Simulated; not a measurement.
# Ni3Se2: relaxation and properties, part 3 of 4

This session takes Ni3Se2 and sets out to relax cell and atoms, compute bands, density of states and charges and measure the bulk modulus from energies at several volumes.

DFT PBEsol, scalar-relativistic, plane waves, PAW. The steps go on from the part before.

### 4 Bands, states and charges

The COD entry's cell or inner coordinates are ideal or old and differ from later refinements, so a difference from it is no clean test against experiment.

The input, input.yaml:

```yaml
crystal:
  lattice:
    - [2.9682132537, 1.713698721, 2.3745208999]
    - [-2.9682132537, 1.713698721, 2.3745208999]
    - [0.0, -3.427397442, 2.3745209]
  atoms:
    - { symbol: Ni, position: [0.5, 0.2527560594, 0.7472439406] }
    - { symbol: Ni, position: [0.7472439406, 0.5, 0.2527560594] }
    - { symbol: Ni, position: [0.2527560594, 0.7472439406, 0.5] }
    - { symbol: Se, position: [0.2399431793, 0.2399431793, 0.2399431793] }
    - { symbol: Se, position: [0.7600568207, 0.7600568207, 0.7600568207] }
basis:
  ecutwfc: 420
kpoints:
  mp_grid: { grid: [12, 12, 12] }
  band_path:
    path:
      - [[0.0, 0.0, 0.0], [0.5, 0.0, 0.0], [0.5, -0.5, 0.5], [0.48665327, -0.51334673, 0.48665327]]
      - [[0.48665327, 0.48665327, 0.48665327], [0.0, 0.0, 0.0], [0.5, -0.5, 0.0]]
    npoints: 14
hamiltonian:
  xc: pbesol
scf:
  occupations: { method: gaussian, width: 0.1 }
  n_extra_bands: 12
output:
  forces: true
  stress: true
  eigenvalues: true
  populations: true
  dos: { projected: true, de: 0.02, nscf_kmesh: { grid: [18, 18, 18] } }
  bader: true
```

Run with:

```bash
> dft run input.yaml --threads 1 --pin off --max-ram 2560MiB --backend cpu --events-out ev --progress --plain --runs-dir out
```

Log:

```text
Warning: RAYON_NUM_THREADS=1 ignored (pool sized by the plan → 1); use --threads N
scf.n_extra_bands = 12 over 43 filled bands (N_el = 86.0): the run solves 55 bands
Engine: dft, aarch64-unknown-linux-gnu
Pseudopotentials: kind: paw
Pseudopotential: Ni, paw, valence charge 18, recommended cutoff 420 eV (normal), Ni.paw
Pseudopotential: Se, paw, valence charge 16, recommended cutoff 420 eV (normal), Se.paw
Functional definition: PBEsol
  exchange = pbesol_x
  correlation = pbesol_c
Crystal: 5 atoms, lattice volume = 72.470 Å³
Basis set: ecut = 420 eV, 1375 PW (Γ), exchange–correlation on 60×60×60 points (8 copies of the dense FFT grid, shifted against one another)
Bands: 55, of which v1, the nominal top of the filled ones, is band 43 counted from 1 (42 counted from 0)
Symmetry: 6 space group operations
Space group: R32 (ITA 155), of the structure as read, at distance tolerance 4.2e-5 Å
k-points: 189 of 1728 (time reversal used)
Non-local potential: Ni, projectors of the file, l = 0: 3, l = 1: 2, l = 2: 3, l = 3: 1
Non-local potential: Se, projectors of the file, l = 0: 2, l = 1: 2, l = 2: 3, l = 3: 1
PAW form: soft (Blöchl's): semilocal exchange-correlation on the pseudo side does not see the compensation charge
PAW frozen core: Ni, regenerated for the run's functional, and the local potential with it (the file was generated under x = pbe(κ = 0.804, μ = 0.2195149727645171), c = pbe(β = 0.06672455060314922))
PAW frozen core: Se, regenerated for the run's functional, and the local potential with it (the file was generated under x = pbe(κ = 0.804, μ = 0.2195149727645171), c = pbe(β = 0.06672455060314922))
PAW one-centre angular grid: Ni, 590 points (default); XC on 64 Gauss nodes
PAW one-centre angular grid: Se, 590 points (default); XC on 64 Gauss nodes
Initial density: superposition of atomic densities (neutral atoms: chi_scale 0, normalization atom), corrected by the library's trained network
Initial wavefunctions: pseudopotential atomic-orbital guess
Functional: x = pbesol(κ = 0.804, μ = 0.12345679012345678), c = pbesol(β = 0.046)
SCF iter   1: F=—  HF=-28264.889762 eV  |F-HF|=—  |Δ(HF+E_count)|=         —  Δρ=1.85e-2  dr2=1.31e-1  ethr=1.77e-3  ⟨swp⟩=5.2  Hψ=37546  notcnv=0  defer=305
preconditioner: auto → LDOS  [metal: Δε(μ)=0.017 eV  Ē_g=10.352 eV  σ=0.100 eV  W_gap=0.10  n_scr=26 (ndim 8)  ℏωp=28.3 eV  f_vac=0.030  D(μ)=2.06/eV (n_scr^D=18)  β→1.0]
SCF iter   2: F=—  HF=-28264.948980 eV  |F-HF|=—  |Δ(HF+E_count)|=   5.92e-2  Δρ=3.26e-2  dr2=4.16e-1  ethr=1.53e-4  ⟨swp⟩=2.7  Hψ=21671  notcnv=0  defer=1032
SCF iter   3: F=—  HF=-28264.865357 eV  |F-HF|=—  |Δ(HF+E_count)|=   8.36e-2  Δρ=4.16e-3  dr2=7.54e-3  ethr=1.53e-4  ⟨swp⟩=2.1  Hψ=18705  notcnv=0  defer=1032
SCF iter   4: F=—  HF=-28264.864166 eV  |F-HF|=—  |Δ(HF+E_count)|=   1.19e-3  Δρ=9.70e-4  dr2=3.83e-4  ethr=8.77e-6  ⟨swp⟩=1.2  Hψ=12135  notcnv=0  defer=1023
SCF iter   5: F=—  HF=-28264.864078 eV  |F-HF|=—  |Δ(HF+E_count)|=   8.80e-5  Δρ=8.71e-5  dr2=4.19e-6  ethr=4.45e-7  ⟨swp⟩=2.9  Hψ=17787  notcnv=0  defer=1023
SCF iter   6: F=—  HF=-28264.864068 eV  |F-HF|=—  |Δ(HF+E_count)|=   1.03e-5  Δρ=2.69e-5  dr2=4.33e-7  ethr=4.87e-9  ⟨swp⟩=2.0  Hψ=16308  notcnv=0  defer=1023
SCF iter   7: F=-28264.864068 eV  HF=-28264.864068 eV  |F-HF|=6.75e-8  |Δ(HF+E_count)|=   1.43e-8  Δρ=1.25e-5  dr2=7.56e-8  ethr=1.16e-10  ⟨swp⟩=9.4  Hψ=52023  notcnv=0
SCF 1 converged in 7 iterations: F = -28264.864068 eV  dr2 = 7.56e-8
NSCF: frozen V_eff on 72 k-points
NSCF: frozen V_eff on 580 k-points
SCF converged after 7 iterations
Free energy (F): -28264.864068 eV
Harris-Foulkes:  -28264.864068 eV  (|F-HF|=6.75e-8)
Internal energy: -28264.853711 eV  (E = F + TS)
E sigma→0 (E₀):  -28264.858889 eV
Entropy (-TS):   -0.010357 eV (-2.071 meV/atom)
Fermi energy:    14.604214 eV
--- Per-component energies (eV) ---
  E_band       = -1646.090922
  E_kinetic    = 1094.686911
  E_local      = -16549.201838  (includes V_loc(G=0)·N_el)
  E_nonlocal   = 743.417738
  E_hartree    = 7377.286069
  E_xc         = -461.136431
  E_vxc        = -525.804309  (∫ρ·V_xc dr)
  E_paw        = -8536.592954  (= ΣΔE_a)
  E_vpaw       = -1163.733605  (= ΣTr[D̂ρ^β])
  E_aug_tail   = 0.000415  (compensation charges beyond the density's cutoff)
  E_ewald      = -11935.922389
  E_core_change = 2.608767  (= ΣΔE_core)
  E_smearing   = -0.010357  (= −TS)
  E_closure    = 0.000000  (closes the sum)
  Σ components = -28264.864068   (vs F -28264.864068, Δ=0.00e0)
--- Forces (eV/Å), atoms counted from 1 ---
  atom   1  Ni    -0.00012049     0.00020869    -0.00000000
  atom   2  Ni    -0.00012049    -0.00020869     0.00000000
  atom   3  Ni     0.00024097     0.00000000     0.00000000
  atom   4  Se    -0.00000000    -0.00000000    -0.00054243
  atom   5  Se    -0.00000000     0.00000000     0.00054243
  max |Σ_I F_I| component: 1.34e-16 eV/Å
--- Stress (GPa, compression-positive) ---
        0.015067       0.000000       0.000000
        0.000000       0.015067      -0.000000
        0.000000      -0.000000       0.008900
  P = ⅓ Tr σ = 0.0130 GPa (0.130 kbar)
--- Band table (eV; the first three rows and the last of 189) ---
  k-point 0: bands = ["-88.2953", "-88.2816", "-88.2816", "-48.9885", "-48.9885", "-48.9681", "-48.9213", "-48.9041", "-48.9041", "-48.6814", "-48.6814", "-48.6593", "-34.1873", "-34.1856", "-34.1827", "-34.1827", "-34.1822", "-34.1822", "-34.1718", "-34.1718", "-34.1711", "-34.1711", "-1.1097", "0.8642", "8.7864", "8.9183", "8.9183", "10.0481", "10.0481", "10.4337", "11.4182", "12.3598", "12.3598", "12.4895", "12.4895", "12.5234", "12.9484", "12.9484", "13.4435", "13.6354", "13.6354", "14.0115", "15.7435", "15.7435", "16.4018", "16.4460", "16.8138", "16.8138", "21.8230", "22.3030", "22.3030", "23.4256", "23.4256", "26.0682", "26.0682"]
  k-point 1: bands = ["-88.2952", "-88.2824", "-88.2810", "-48.9940", "-48.9824", "-48.9680", "-48.9218", "-48.9047", "-48.9036", "-48.6817", "-48.6810", "-48.6594", "-34.1873", "-34.1856", "-34.1827", "-34.1827", "-34.1822", "-34.1822", "-34.1719", "-34.1718", "-34.1711", "-34.1711", "-1.0728", "0.8412", "8.7585", "8.8847", "8.9588", "9.9322", "10.0924", "10.3927", "11.4322", "12.2615", "12.3466", "12.4611", "12.5154", "12.6174", "12.9187", "13.0189", "13.4407", "13.5756", "13.6465", "14.0531", "15.5536", "15.7913", "16.2073", "16.6246", "16.7502", "17.2817", "21.7687", "22.1108", "22.4959", "23.0601", "23.5792", "25.8305", "26.3159"]
  k-point 2: bands = ["-88.2948", "-88.2833", "-88.2805", "-48.9988", "-48.9763", "-48.9673", "-48.9235", "-48.9054", "-48.9035", "-48.6819", "-48.6804", "-48.6596", "-34.1873", "-34.1857", "-34.1827", "-34.1826", "-34.1823", "-34.1822", "-34.1719", "-34.1718", "-34.1712", "-34.1711", "-0.9645", "0.7699", "8.6067", "8.9346", "9.0228", "9.7047", "10.1018", "10.3122", "11.4670", "12.1403", "12.2941", "12.4668", "12.5892", "12.6915", "12.9531", "13.0893", "13.4336", "13.5098", "13.6177", "14.0814", "15.1358", "15.7923", "16.0690", "16.8233", "17.1291", "17.9754", "21.5761", "21.8694", "22.4371", "22.8079", "24.0260", "25.3168", "25.9585"]
  k-point 188: bands = ["-88.2863", "-88.2863", "-88.2860", "-49.0117", "-48.9641", "-48.9413", "-48.9413", "-48.9103", "-48.9103", "-48.6776", "-48.6776", "-48.6636", "-34.1872", "-34.1868", "-34.1824", "-34.1824", "-34.1822", "-34.1822", "-34.1718", "-34.1718", "-34.1716", "-34.1716", "0.4625", "0.4665", "8.2152", "8.4695", "8.4695", "8.9767", "8.9767", "9.2236", "11.7634", "11.7634", "12.0344", "12.5557", "12.5557", "12.6601", "12.8322", "12.8322", "13.2777", "13.2777", "13.4296", "13.8250", "13.8250", "14.0088", "14.1358", "21.8735", "21.8735", "21.8925", "23.0783", "23.0783", "23.2671", "25.7968", "25.8367", "26.9026", "26.9026"]
--- Löwdin populations: 5 sites ---
  site symbol       q [e]
     0     Ni     17.5672
     1     Ni     17.5672
     2     Ni     17.5672
     3     Se     16.2476
     4     Se     16.2476
  spilling = 0.009340 (of n_electrons = 86.000000)
--- Bader charges: 5 sites ---
  site symbol  charge [e]  shift [e]
     0     Ni      0.2023     0.0027
     1     Ni      0.2023     0.0027
     2     Ni      0.2023     0.0027
     3     Se     -0.3034     0.0041
     4     Se     -0.3034     0.0041
  estimated error of the sums over rays = 3.3e-4 e
```

It took 6.1 min on 1 thread of Arm Neoverse V2, shared host; peak memory 1.4 GiB.

Per atom:

| atom | Löwdin electrons | Bader charge (e) | Bader volume (Å³) |
| --- | --- | --- | --- |
| Ni1 | 17.57 | +0.20 | 11.8 |
| Ni2 | 17.57 | +0.20 | 11.8 |
| Ni3 | 17.57 | +0.20 | 11.8 |
| Se4 | 16.25 | -0.30 | 18.5 |
| Se5 | 16.25 | -0.30 | 18.5 |

The Löwdin counts miss 0.80 of the 86 electrons, which the atomic orbitals do not span, so they are no charges.

From bands.tsv, the levels nearest the Fermi level at the path's corners, in eV from the Fermi level:

```
point  band 40  band 41  band 42  band 43  band 44  band 45  band 46  band 47
    Γ    -0.97    -0.97    -0.59     1.14     1.14     1.80     1.84     2.21
    L    -1.14    -0.94    -0.90    -0.10     0.63     0.79     3.58     3.77
    T    -1.33    -1.18    -0.78    -0.78    -0.59    -0.47     7.27     7.27
   P0    -1.32    -1.17    -0.82    -0.73    -0.59    -0.47     7.24     7.25
   P2    -1.32    -1.17    -0.82    -0.73    -0.59    -0.47     7.24     7.25
    Γ    -0.97    -0.97    -0.59     1.14     1.14     1.80     1.84     2.21
    F    -1.28    -1.19    -0.54    -0.37     0.57     1.07     2.96     3.03
```

Counts of states by energy window (eV from the Fermi level), total and by projection:

```
from  to  total  Ni 4s  Ni 3d  Se 4p
  -7  -6   2.71   0.49   0.38   1.72
  -6  -5   3.42   0.17   0.96   2.21
  -5  -4   4.89   0.09   1.98   2.72
  -4  -3   1.04   0.00   0.94   0.06
  -3  -2   7.45   0.17   6.79   0.23
  -2  -1  13.16   0.17  12.11   0.55
  -1   0   4.40   0.07   3.42   0.69
   0   1   3.26   0.05   1.90   1.16
   1   2   0.76   0.02   0.39   0.32
   2   3   0.32   0.13   0.05   0.04
   3   4   1.69   0.68   0.16   0.20
   4   5   2.07   0.67   0.15   0.27
   5   6   2.05   0.56   0.11   0.27
```

Below -7 eV lie 49 or so more states.

(Continued in part 4 of 4.)
